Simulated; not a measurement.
# C2H3FSSi: single points with varied inputs

How do the results and run time of C2H3FSSi respond when the settings are drawn wide?

Method: the settings change from run to run; program: unnamed code, Gaussian basis.

### 1 The relaxed structure

The geometry comes from an earlier relaxation with PBE0-D4 in a triple-zeta def2 set; it is a stationary point, not always the lowest conformer.

SMILES `F[SiH]1CC1=S`, 8 atoms, charge 0, spin multiplicity 1.

Atoms are counted from 1 here; the program's logs count them from 0.

Bond lengths: F1–Si2 1.590 Å, Si2–C3 1.850 Å, Si2–C4 1.831 Å, Si2–H6 1.475 Å, C3–C4 1.507 Å, C3–H7 1.098 Å, C3–H8 1.088 Å, C4–S5 1.598 Å. Angles: F1–Si2–C3 116.1°, F1–Si2–C4 123.6°, F1–Si2–H6 109.4°, C3–Si2–C4 48.3°, C3–Si2–H6 125.7°, C4–Si2–H6 121.9°, Si2–C3–C4 65.2°, Si2–C3–H7 105.8°, Si2–C3–H8 134.5°, C4–C3–H7 110.7°, C4–C3–H8 120.2°, H7–C3–H8 111.9°, Si2–C4–C3 66.5°, Si2–C4–S5 152.2°, C3–C4–S5 135.3°.

### 2 rPW86-PBE/def2-TZVP

Set apart from the defaults: density fitting with cc-pVTZ-jkfit, D4 dispersion, the search for lower states set to light.

File in.yaml:

```yaml
crystal:
  periodic: [false, false, false]
  atoms:
    - {symbol: F, position_ang: [-1.581868, 0.288240, 1.665404]}
    - {symbol: Si, position_ang: [-0.363640, 0.666235, 0.715320]}
    - {symbol: C, position_ang: [0.557110, -0.754602, -0.031121]}
    - {symbol: C, position_ang: [-0.211650, 0.088772, -1.015954]}
    - {symbol: S, position_ang: [-0.137552, 0.347902, -2.590763]}
    - {symbol: H, position_ang: [0.233447, 1.936195, 1.168064]}
    - {symbol: H, position_ang: [-0.012050, -1.654318, 0.236936]}
    - {symbol: H, position_ang: [1.608205, -0.975524, -0.203784]}
basis:
  gaussian: {orbitals: def2-TZVP, fitting: {mean_field: cc-pVTZ-jkfit}}
hamiltonian: {xc: {name: rPW86-PBE}, dispersion: d4}
scf: {lower_state_search: light}
output: {forces: true}
```

The run is started by

```console
$ dft run in.yaml --threads 2 --pin off --events-out ev --progress --plain --max-ram 4352MiB
```

What it wrote, cut to the lines that bear on the results:

```text
Functional definition: rPW86-PBE
  name "rPW86-PBE"
  cite "Murray, Lee & Langreth, J. Chem. Theory Comput. 5, 2754 (2009) doi:10.1021/ct900365q"
  cite "Perdew, Burke & Ernzerhof, Phys. Rev. Lett. 77, 3865 (1996) doi:10.1103/PhysRevLett.77.3865"
  parent pbe
[...]
569 factors; integrals over basis functions are off by at most 8.4e-1 eV
[...]
mean field -23581.79977627 eV, -866.6151574599 hartree, gradient 1.2e-5 eV, S^2 0.000000; 1 other end points of the search recorded, 0 dependent functions left out
[...]
reference -23581.79988147 eV, -866.6151613258 hartree; 27, 27 occupied and 158, 158 virtual orbitals, 569 factors
Total energy: -23582.03056911 eV, -866.6236389402 hartree
Atom 0 at    -1.581868     0.288240     1.665404 Å, force    -0.670219    -0.210054     0.573261 eV/Å
Atom 1 at    -0.363640     0.666235     0.715320 Å, force     0.367275     0.470827    -0.204369 eV/Å
Atom 2 at     0.557110    -0.754602    -0.031121 Å, force     0.182433    -0.253744     0.035864 eV/Å
Atom 3 at    -0.211650     0.088772    -1.015954 Å, force    -0.123599    -0.061360     0.245862 eV/Å
Atom 4 at    -0.137552     0.347902    -2.590763 Å, force     0.043364     0.132181    -0.728673 eV/Å
Atom 5 at     0.233447     1.936195     1.168064 Å, force     0.073221     0.092112     0.050938 eV/Å
Atom 6 at    -0.012050    -1.654318     0.236936 Å, force    -0.013669    -0.112281     0.051581 eV/Å
Atom 7 at     1.608205    -0.975524    -0.203784 Å, force     0.141194    -0.057681    -0.024464 eV/Å
Dipole moment:     0.223142    -0.045903     0.329798 e Å
```

Wall time 4.1 s (2 threads of Intel Xeon Platinum 8488C, shared host); peak memory 0.27 GiB.

Largest force 0.907 eV/Å, dipole 1.93 D.

### 3 wB97/6-31++G**

Set apart from the defaults: coordinates scaled by 1.05, finite nuclei, relativity set to none, high accuracy.

File in.yaml:

```yaml
crystal:
  periodic: [false, false, false]
  atoms:
    - {symbol: F, position_ang: [-1.660962, 0.302652, 1.748674]}
    - {symbol: Si, position_ang: [-0.381822, 0.699546, 0.751086]}
    - {symbol: C, position_ang: [0.584965, -0.792332, -0.032678]}
    - {symbol: C, position_ang: [-0.222233, 0.093211, -1.066752]}
    - {symbol: S, position_ang: [-0.144430, 0.365297, -2.720301]}
    - {symbol: H, position_ang: [0.245119, 2.033005, 1.226467]}
    - {symbol: H, position_ang: [-0.012653, -1.737033, 0.248783]}
    - {symbol: H, position_ang: [1.688615, -1.024301, -0.213973]}
basis:
  gaussian: {orbitals: "6-31++G**", nuclear_model: gaussian}
hamiltonian: {xc: {name: wB97}, pseudopotentials: {relativity: none}}
accuracy: high
output: {forces: true}
```

Launched as before.

What it wrote, cut to the lines that bear on the results:

```text
Functional definition: wB97
  name "wB97"
  cite "Chai & Head-Gordon, J. Chem. Phys. 128, 084106 (2008) doi:10.1063/1.2834918"
  cite "Becke, J. Chem. Phys. 107, 8554 (1997) doi:10.1063/1.475007"
[...]
  # The coefficients of nought are those of the uniform gas.
[...]
      + integral(e_c_pw_opposite_spin*poly(b97_u_opposite, 1, cos1, cos2, cos3, cos4))
2470 factors; integrals over basis functions are off by at most 3.8e-9 eV
706 factors; integrals over basis functions are off by at most 2.6e-9 eV
[...]
mean field -23549.59067087 eV, -865.4314946685 hartree, gradient 5.4e-8 eV, S^2 0.000000; 0 other end points of the search recorded, 0 dependent functions left out
[...]
reference -23549.59066899 eV, -865.4314945996 hartree; 27, 27 occupied and 94, 94 virtual orbitals, 2470 factors
Total energy: -23549.59066899 eV, -865.4314945996 hartree
Atom 0 at    -1.660962     0.302652     1.748674 Å, force     1.093663     0.333750    -0.936395 eV/Å
Atom 1 at    -0.381822     0.699546     0.751086 Å, force     0.475809    -0.611976    -0.611009 eV/Å
Atom 2 at     0.584965    -0.792332    -0.032678 Å, force    -0.832741     0.171973    -0.235301 eV/Å
Atom 3 at    -0.222233     0.093211    -1.066752 Å, force     0.721020     0.069015    -0.746720 eV/Å
Atom 4 at    -0.144430     0.365297    -2.720301 Å, force    -0.158463    -0.531700     3.148066 eV/Å
Atom 5 at     0.245119     2.033005     1.226467 Å, force    -0.593412    -1.121070    -0.397008 eV/Å
Atom 6 at    -0.012653    -1.737033     0.248783 Å, force     0.786971     1.252981    -0.502979 eV/Å
Atom 7 at     1.688615    -1.024301    -0.213973 Å, force    -1.492847     0.437029     0.281347 eV/Å
Dipole moment:     0.299877     0.011486     0.402373 e Å
```

Run time: 21 s. Hardware: 2 threads of Intel Xeon Platinum 8488C, shared host; peak memory 0.71 GiB.

Largest force 3.197 eV/Å, dipole 2.41 D.

### 4 revPBE0/6-31G*

Set apart from the defaults: D4 dispersion, high accuracy.

File in.yaml:

```yaml
crystal:
  periodic: [false, false, false]
  atoms:
    - {symbol: F, position_ang: [-1.581868, 0.288240, 1.665404]}
    - {symbol: Si, position_ang: [-0.363640, 0.666235, 0.715320]}
    - {symbol: C, position_ang: [0.557110, -0.754602, -0.031121]}
    - {symbol: C, position_ang: [-0.211650, 0.088772, -1.015954]}
    - {symbol: S, position_ang: [-0.137552, 0.347902, -2.590763]}
    - {symbol: H, position_ang: [0.233447, 1.936195, 1.168064]}
    - {symbol: H, position_ang: [-0.012050, -1.654318, 0.236936]}
    - {symbol: H, position_ang: [1.608205, -0.975524, -0.203784]}
basis:
  gaussian: {orbitals: "6-31G*"}
hamiltonian: {xc: {name: revPBE0}, dispersion: d4}
accuracy: high
```

Launched as before.

What it wrote, cut to the lines that bear on the results:

```text
Functional definition: revPBE0
  name "revPBE0"
  cite "Zhang & Yang, Phys. Rev. Lett. 80, 890 (1998) doi:10.1103/PhysRevLett.80.890"
  cite "Adamo & Barone, J. Chem. Phys. 110, 6158 (1999) doi:10.1063/1.478522"
  cite "Perdew, Burke & Ernzerhof, Phys. Rev. Lett. 77, 3865 (1996) doi:10.1103/PhysRevLett.77.3865"
[...]
1915 factors; integrals over basis functions are off by at most 4.0e-9 eV
[...]
mean field -23545.51430427 eV, -865.2816909591 hartree, gradient 2.0e-8 eV, S^2 0.000000; 0 other end points of the search recorded, 0 dependent functions left out
reference -23545.51430735 eV, -865.2816910721 hartree; 27, 27 occupied and 62, 62 virtual orbitals, 1915 factors
Total energy: -23545.99130974 eV, -865.2992205869 hartree
```

Run time: 3.6 s. Hardware: 2 threads of Intel Xeon Platinum 8488C, shared host; peak memory 0.33 GiB.

### 5 PBE/pcseg-2

Set apart from the defaults: D4 dispersion, high accuracy.

in.yaml: that of step 4 with these lines changed.

```diff
@@ -12,4 +12,5 @@
 basis:
-  gaussian: {orbitals: "6-31G*"}
-hamiltonian: {xc: {name: revPBE0}, dispersion: d4}
+  gaussian: {orbitals: pcseg-2}
+hamiltonian: {xc: {name: PBE}, dispersion: d4}
 accuracy: high
+output: {forces: true}
```

Same command.

What it wrote, cut to the lines that bear on the results:

```text
Functional definition: PBE
  name "PBE"
  cite "Perdew, Burke & Ernzerhof, Phys. Rev. Lett. 77, 3865 (1996) doi:10.1103/PhysRevLett.77.3865"
  parent pbe
[...]
3546 factors; integrals over basis functions are off by at most 5.6e-9 eV
[...]
mean field -23541.32909801 eV, -865.1278874658 hartree, gradient 3.4e-8 eV, S^2 0.000000; 1 other end points of the search recorded, 0 dependent functions left out
[...]
reference -23541.32910202 eV, -865.1278876134 hartree; 27, 27 occupied and 173, 173 virtual orbitals, 3546 factors
Total energy: -23541.53075218 eV, -865.1352981201 hartree
Atom 0 at    -1.581868     0.288240     1.665404 Å, force    -0.485588    -0.170613     0.421271 eV/Å
Atom 1 at    -0.363640     0.666235     0.715320 Å, force     0.168524     0.319541    -0.110382 eV/Å
Atom 2 at     0.557110    -0.754602    -0.031121 Å, force     0.094374    -0.064169    -0.034457 eV/Å
Atom 3 at    -0.211650     0.088772    -1.015954 Å, force    -0.070351    -0.121835     0.286021 eV/Å
Atom 4 at    -0.137552     0.347902    -2.590763 Å, force     0.037372     0.127267    -0.678921 eV/Å
Atom 5 at     0.233447     1.936195     1.168064 Å, force     0.112150     0.161878     0.071467 eV/Å
Atom 6 at    -0.012050    -1.654318     0.236936 Å, force    -0.082804    -0.174395     0.078773 eV/Å
Atom 7 at     1.608205    -0.975524    -0.203784 Å, force     0.226324    -0.077674    -0.033773 eV/Å
Dipole moment:     0.234122    -0.048290     0.339157 e Å
```

It took 14 s on 2 threads of Intel Xeon Platinum 8488C, shared host; peak memory 0.95 GiB.

Largest force 0.692 eV/Å, dipole 1.99 D.

### 6 B97M-V/aug-cc-pVTZ

Set apart from the defaults: charge +1, multiplicity 2, atoms shaken by 0.08 Å, finite nuclei.

File in.yaml:

```yaml
crystal:
  periodic: [false, false, false]
  atoms:
    - {symbol: F, position_ang: [-1.543742, 0.166285, 1.729346]}
    - {symbol: Si, position_ang: [-0.261183, 0.738151, 0.721168]}
    - {symbol: C, position_ang: [0.612573, -0.742240, 0.093468]}
    - {symbol: C, position_ang: [-0.232960, -0.034438, -1.028644]}
    - {symbol: S, position_ang: [-0.005010, 0.467024, -2.521020]}
    - {symbol: H, position_ang: [0.193983, 2.025801, 1.158965]}
    - {symbol: H, position_ang: [0.045022, -1.488026, 0.218462]}
    - {symbol: H, position_ang: [1.559222, -1.076902, -0.178948]}
basis:
  gaussian: {orbitals: aug-cc-pVTZ, nuclear_model: gaussian}
total_charge: 1
magnetization: {spin_polarized: true, initial_magnetization: 1}
hamiltonian: {xc: {name: B97M-V}}
output: {forces: true}
```

Launched as before.

What it wrote, cut to the lines that bear on the results:

```text
Functional definition: B97M-V
  name "B97M-V"
  cite "Mardirossian & Head-Gordon, J. Chem. Phys. 142, 074111 (2015) doi:10.1063/1.4907719"
  cite "Becke, J. Chem. Phys. 107, 8554 (1997) doi:10.1063/1.475007"
  cite "Vydrov & Van Voorhis, J. Chem. Phys. 133, 244103 (2010) doi:10.1063/1.3521275"
  # Of w^i u^j: cxij and so on, Table III.
[...]
  gx(w, u) = cx00 + cx01*u + cx02*u^2 + (cx10 + cx11*u)*w
  gss(w, u) = css00 + css02*u^2 + css10*w + (css32*w^3 + css42*w^4)*u^2
  gos(w, u) = cos00 + cos01*u + cos03*u^3 + cos10*w + cos32*w^3*u^2
[...]
      + integral(e_c_pw_mod_opposite_spin*gos(b97_w_opposite, b97_u_opposite)) + vv10(b, c)
1463 factors; their error is unknown
[...]
mean field -23539.85228133 eV, -865.0736154540 hartree, gradient 4.2e-5 eV, S^2 0.755678; 0 other end points of the search recorded, 0 dependent functions left out
[...]
reference -23539.85235557 eV, -865.0736181823 hartree; 27, 26 occupied and 280, 281 virtual orbitals, 1463 factors
Total energy: -23539.85235557 eV, -865.0736181823 hartree
Atom 0 at    -1.543742     0.166285     1.729346 Å, force     2.841361     1.503574    -2.503115 eV/Å
Atom 1 at    -0.261183     0.738151     0.721168 Å, force    -3.379575    -2.516799     3.176337 eV/Å
Atom 2 at     0.612573    -0.742240     0.093468 Å, force     1.851994     5.864582    -2.643695 eV/Å
Atom 3 at    -0.232960    -0.034438    -1.028644 Å, force     1.868714     1.039373    -0.595540 eV/Å
Atom 4 at    -0.005010     0.467024    -2.521020 Å, force    -0.515310    -0.550841     0.947866 eV/Å
Atom 5 at     0.193983     2.025801     1.158965 Å, force     0.181665     0.577164    -0.215829 eV/Å
Atom 6 at     0.045022    -1.488026     0.218462 Å, force    -4.502593    -5.950326     2.251624 eV/Å
Atom 7 at     1.559222    -1.076902    -0.178948 Å, force     1.653743     0.033273    -0.417649 eV/Å
Dipole moment:     0.591992     0.130173    -0.449068 e Å
```

It took 28 s on 2 threads of Intel Xeon Platinum 8488C, shared host; peak memory 0.8 GiB.

Largest force 7.794 eV/Å, ⟨S²⟩ 0.756.

(Continued in part 2 of 2.)
